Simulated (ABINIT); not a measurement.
# NbZn3 (Pm-3m) in ABINIT: single point with LDA

Aim: the single point of NbZn3 with LDA.

Everything below comes from runs of ABINIT 10.8.3 (patched build). Logs are shortened: lines on timing, memory, paths and dates and some standing lists are left out, and cuts for length are marked. The log counts tension as positive stress, the text compression.

### Step 1. Starting point

The structure is cubic, space group Pm-3m (No. 221). The conventional cell has a = 3.934 Å, b = 3.934 Å, c = 3.934 Å, α = 90.00°, β = 90.00°, γ = 90.00°. Nb (site symmetry m-3m) is surrounded by 12 Zn at 2.78 Å. Around Zn (site symmetry 4/mmm) lie 4 Nb at 2.78 Å and 8 Zn at 2.78 Å.

### Step 2. Single point, LDA, spin-orbit coupling, no magnetisation

Input file run.abi:

```
pp_dirpath "./"
pseudos "Nb.hgh, Zn.hgh"

acell 3*1.0
rprim
     7.4341825743     0.0000000000     0.0000000000
     0.0000000000     7.4341825743     0.0000000000
     0.0000000000     0.0000000000     7.4341825743
ntypat 2
znucl 41 30
natom 4
typat 1 2 2 2
xred
     0.0000000000     0.0000000000     0.0000000000
     0.5000000000     0.5000000000     0.0000000000
     0.5000000000     0.0000000000     0.5000000000
     0.0000000000     0.5000000000     0.5000000000

ecut 14.0

kptopt 1
ngkpt 5 5 5
nshiftk 1
shiftk 0.0 0.0 0.0

ixc 7

nband 20
occopt 3
tsmear 0.05 eV

nspinor 2
nspden 1
so_psp 2*1

nstep 100
tolvrs 1.0e-10

iomode 3
prtwf 0
prtden 0
prteig 0
prtebands 0
enunit 2
```

Potentials or basis: HGH LDA.

Started as:

```console
> abinit run.abi > log 2>&1
```

run.abo:

```text
.Version 10.8.3 of ABINIT
 Symmetries : space group Pm -3 m (#221); Bravais cP (primitive cubic)
================================================================================
 Values of the parameters that define the memory need of the present run
     intxc =       0    ionmov =       0      iscf =       7    lmnmax =      10
     lnmax =      10     mgfft =      27  mpssoang =       5    mqgrid =    3001
     natom =       4  nloc_mem =       1    nspden =       1   nspinor =       2
    nsppol =       1      nsym =      48    n1xccc =       0    ntypat =       2
    occopt =       3   xclevel =       1
       mpw =        1043          nfft =       19683          nkpt =          10
================================================================================
================================================================================

--------------------------------------------------------------------------------
------------- Echo of variables that govern the present computation ------------
--------------------------------------------------------------------------------
 -outvars: echo values of preprocessed input variables --------
            acell      1.0000000000E+00  1.0000000000E+00  1.0000000000E+00 Bohr
              amu      9.29063800E+01  6.53900000E+01
             ecut      1.40000000E+01 Hartree
           enunit           2
              ixc           7
         kptrlatt        5    0    0      0    5    0      0    0    5
          kptrlen      3.71709129E+01
            natom           4
            nband          20
            ngfft          27      27      27
             nkpt          10
          nspinor           2
            nstep         100
             nsym          48
           ntypat           2
           occopt           3
           prtden           0
        prtebands           0
           prteig           0
            prtwf           0
            rprim      7.4341825743E+00  0.0000000000E+00  0.0000000000E+00
                       0.0000000000E+00  7.4341825743E+00  0.0000000000E+00
                       0.0000000000E+00  0.0000000000E+00  7.4341825743E+00
          spgroup         221
           tolvrs      1.00000000E-10
           tsmear      1.83746611E-03 Hartree
            typat      1  2  2  2
           xangst      0.0000000000E+00  0.0000000000E+00  0.0000000000E+00
                       1.9669999987E+00  1.9669999987E+00  0.0000000000E+00
                       1.9669999987E+00  0.0000000000E+00  1.9669999987E+00
                       0.0000000000E+00  1.9669999987E+00  1.9669999987E+00
            xcart      0.0000000000E+00  0.0000000000E+00  0.0000000000E+00
                       3.7170912871E+00  3.7170912871E+00  0.0000000000E+00
                       3.7170912871E+00  0.0000000000E+00  3.7170912871E+00
                       0.0000000000E+00  3.7170912871E+00  3.7170912871E+00
             xred      0.0000000000E+00  0.0000000000E+00  0.0000000000E+00
                       5.0000000000E-01  5.0000000000E-01  0.0000000000E+00
                       5.0000000000E-01  0.0000000000E+00  5.0000000000E-01
                       0.0000000000E+00  5.0000000000E-01  5.0000000000E-01
            znucl       41.00000   30.00000

================================================================================

 chkinp: Checking input parameters for consistency.

================================================================================
== DATASET  1 ==================================================================

--- !DatasetInfo
iteration_state: {dtset: 1, }
dimensions: {natom: 4, nkpt: 10, mband: 20, nsppol: 1, nspinor: 2, nspden: 1, mpw: 1043, }
cutoff_energies: {ecut:  14.0, pawecutdg:  -1.0, }
electrons: {nelect:   1.10000000E+01, charge:   0.00000000E+00, occopt:   3.00000000E+00, tsmear:   1.83746611E-03, }
meta: {optdriver: 0, ionmov: 0, optcell: 0, iscf: 7, paral_kgb: 0, }
...

 Exchange-correlation functional for the present dataset will be:
  LDA: Perdew-Wang 92 LSD fit to Ceperley-Alder data - ixc=7
  J.P.Perdew and Y.Wang, PRB 45, 13244 (1992)

 Real(R)+Recip(G) space primitive vectors, cartesian coordinates (Bohr,Bohr^-1):
 R(1)=  7.4341826  0.0000000  0.0000000  G(1)=  0.1345138  0.0000000  0.0000000
 R(2)=  0.0000000  7.4341826  0.0000000  G(2)=  0.0000000  0.1345138  0.0000000
 R(3)=  0.0000000  0.0000000  7.4341826  G(3)=  0.0000000  0.0000000  0.1345138
 Unit cell volume ucvol=  4.1086549E+02 bohr^3
 Angles (23,13,12)=  9.00000000E+01  9.00000000E+01  9.00000000E+01 degrees

 getcut: wavevector=  0.0000  0.0000  0.0000  ngfft=  27  27  27
         ecut(hartree)=     14.000   => boxcut(ratio)=   2.07640

--- Pseudopotential description ------------------------------------------------
- pspini: atom type   1  psp file is ./Nb.hgh
    3    1    2    0      2001   0.00000      pspcod,pspxc,lmax,lloc,mmax,r2well
[... 66 lines left out ...]
- [  5.0000E-01,   5.0000E-01,   0.0000E+00, Zn]
- [  5.0000E-01,   0.0000E+00,   5.0000E-01, Zn]
- [  0.0000E+00,   5.0000E-01,   5.0000E-01, Zn]
cartesian_forces: # hartree/bohr
- [ -0.00000000E+00,  -0.00000000E+00,  -0.00000000E+00, ]
- [ -0.00000000E+00,  -0.00000000E+00,  -0.00000000E+00, ]
- [ -0.00000000E+00,  -0.00000000E+00,  -0.00000000E+00, ]
- [ -0.00000000E+00,  -0.00000000E+00,  -0.00000000E+00, ]
force_length_stats: {min:   0.00000000E+00, max:   0.00000000E+00, mean:   0.00000000E+00, }
...

 Integrated electronic density in atomic spheres:
 ------------------------------------------------
 Atom  Sphere_radius  Integrated_density
    1        2.00000          1.86782672
    2        2.00000          0.70835059
    3        2.00000          0.70835059
    4        2.00000          0.70835059
================================================================================

 ----iterations are completed or convergence reached----

 Mean square residual over all n,k,spin=   74.239E-08; max=  86.543E-06
 reduced coordinates (array xred) for    4 atoms
       0.000000000000      0.000000000000      0.000000000000
       0.500000000000      0.500000000000      0.000000000000
       0.500000000000      0.000000000000      0.500000000000
       0.000000000000      0.500000000000      0.500000000000
 rms dE/dt=  0.0000E+00; max dE/dt=  0.0000E+00; dE/dt below (all hartree)
    1       0.000000000000      0.000000000000      0.000000000000
    2       0.000000000000      0.000000000000      0.000000000000
    3       0.000000000000      0.000000000000      0.000000000000
    4       0.000000000000      0.000000000000      0.000000000000

 cartesian coordinates (angstrom) at end:
    1      0.00000000000000     0.00000000000000     0.00000000000000
    2      1.96699999867144     1.96699999867144     0.00000000000000
    3      1.96699999867144     0.00000000000000     1.96699999867144
    4      0.00000000000000     1.96699999867144     1.96699999867144

 cartesian forces (hartree/bohr) at end:
    1     -0.00000000000000    -0.00000000000000    -0.00000000000000
    2     -0.00000000000000    -0.00000000000000    -0.00000000000000
    3     -0.00000000000000    -0.00000000000000    -0.00000000000000
    4     -0.00000000000000    -0.00000000000000    -0.00000000000000
 frms,max,avg= 0.0000000E+00 0.0000000E+00   0.000E+00  0.000E+00  0.000E+00 h/b

 cartesian forces (eV/Angstrom) at end:
    1     -0.00000000000000    -0.00000000000000    -0.00000000000000
    2     -0.00000000000000    -0.00000000000000    -0.00000000000000
    3     -0.00000000000000    -0.00000000000000    -0.00000000000000
    4     -0.00000000000000    -0.00000000000000    -0.00000000000000
 frms,max,avg= 0.0000000E+00 0.0000000E+00   0.000E+00  0.000E+00  0.000E+00 e/A
 length scales=  1.000000000000  1.000000000000  1.000000000000 bohr
              =  0.529177210544  0.529177210544  0.529177210544 angstroms
 Fermi (or HOMO) energy (hartree) =   0.07261   Average Vxc (hartree)=  -0.33962
 Eigenvalues (hartree) for nkpt=  10  k points:
 kpt#   1, nband= 20, wtk=  0.00800, kpt=  0.0000  0.0000  0.0000 (reduced coord)
  -0.24698   -0.24698    0.01581    0.01581    0.01581    0.01581    0.10589    0.10589
   0.10814    0.10814    0.10814    0.10814    0.12357    0.12357    0.12357    0.12357
   0.12732    0.12732    0.27676    0.27676
      occupation numbers for kpt#   1
   1.00000    1.00000    1.00000    1.00000    1.00000    1.00000    0.00000    0.00000
   0.00000    0.00000    0.00000    0.00000    0.00000    0.00000    0.00000    0.00000
   0.00000    0.00000    0.00000    0.00000
 prteigrs : prtvol=0 or 1, do not print more k-points.

 Fermi (or HOMO) energy (eV) =   1.97584   Average Vxc (eV)=  -9.24149
 Eigenvalues (   eV  ) for nkpt=  10  k points:
 kpt#   1, nband= 20, wtk=  0.00800, kpt=  0.0000  0.0000  0.0000 (reduced coord)
  -6.72064   -6.72064    0.43018    0.43018    0.43018    0.43018    2.88141    2.88141
   2.94275    2.94275    2.94275    2.94275    3.36240    3.36240    3.36240    3.36240
   3.46449    3.46449    7.53093    7.53093
 prteigrs : prtvol=0 or 1, do not print more k-points.

--- !EnergyTerms
iteration_state     : {dtset: 1, }
comment             : Components of total free energy in Hartree
kinetic             :  6.54158765215432E+00
hartree             :  2.98906876840115E-01
xc                  : -3.00790886911387E+00
Ewald energy        : -1.03516300448813E+01
psp_core            :  1.41226010677621E+00
local_psp           : -4.82330796915947E-01
non_local_psp       : -3.01081481844992E+00
internal            : -8.59992989359037E+00
'-kT*entropy'       : -1.22957365559820E-03
total_energy        : -8.60115946724597E+00
total_energy_eV     : -2.34049472426506E+02
band_energy         : -2.74655219119150E-01
...

 Cartesian components of stress tensor (hartree/bohr^3)
  sigma(1 1)=  8.21639968E-04  sigma(3 2)=  0.00000000E+00
  sigma(2 2)=  8.21639968E-04  sigma(3 1)=  0.00000000E+00
  sigma(3 3)=  8.21639968E-04  sigma(2 1)=  0.00000000E+00

-Cartesian components of stress tensor (GPa)         [Pressure= -2.4173E+01 GPa]
- sigma(1 1)=  2.41734824E+01  sigma(3 2)=  0.00000000E+00
- sigma(2 2)=  2.41734824E+01  sigma(3 1)=  0.00000000E+00
- sigma(3 3)=  2.41734824E+01  sigma(2 1)=  0.00000000E+00

== END DATASET(S) ==============================================================
================================================================================

 -outvars: echo values of variables after computation  --------
            acell      1.0000000000E+00  1.0000000000E+00  1.0000000000E+00 Bohr
           etotal     -8.6011594672E+00
            fcart     -0.0000000000E+00 -0.0000000000E+00 -0.0000000000E+00
                      -0.0000000000E+00 -0.0000000000E+00 -0.0000000000E+00
                      -0.0000000000E+00 -0.0000000000E+00 -0.0000000000E+00
                      -0.0000000000E+00 -0.0000000000E+00 -0.0000000000E+00
            rprim      7.4341825743E+00  0.0000000000E+00  0.0000000000E+00
                       0.0000000000E+00  7.4341825743E+00  0.0000000000E+00
                       0.0000000000E+00  0.0000000000E+00  7.4341825743E+00
           strten      8.2163996792E-04  8.2163996792E-04  8.2163996792E-04
                       0.0000000000E+00  0.0000000000E+00  0.0000000000E+00
           xangst      0.0000000000E+00  0.0000000000E+00  0.0000000000E+00
                       1.9669999987E+00  1.9669999987E+00  0.0000000000E+00
                       1.9669999987E+00  0.0000000000E+00  1.9669999987E+00
                       0.0000000000E+00  1.9669999987E+00  1.9669999987E+00
             xred      0.0000000000E+00  0.0000000000E+00  0.0000000000E+00
                       5.0000000000E-01  5.0000000000E-01  0.0000000000E+00
                       5.0000000000E-01  0.0000000000E+00  5.0000000000E-01
                       0.0000000000E+00  5.0000000000E-01  5.0000000000E-01
 Calculation completed.
```

It took 15 s on 1 thread of AMD EPYC 7R43 (Zen 3), shared host; peak memory 0.06 GiB.

Results:

```
Free energy                                           : -234.0495 eV
Band gap on the k mesh                                : none (metal or under the smearing width)
Valence electrons inside the program's atomic spheres : Nb 1.87; Zn 0.71
```

Caveat: the cutoff is too short for stress, so the log's stress isn't used; HGH potentials are hard and often keep d shells in the core, so these values are rough.
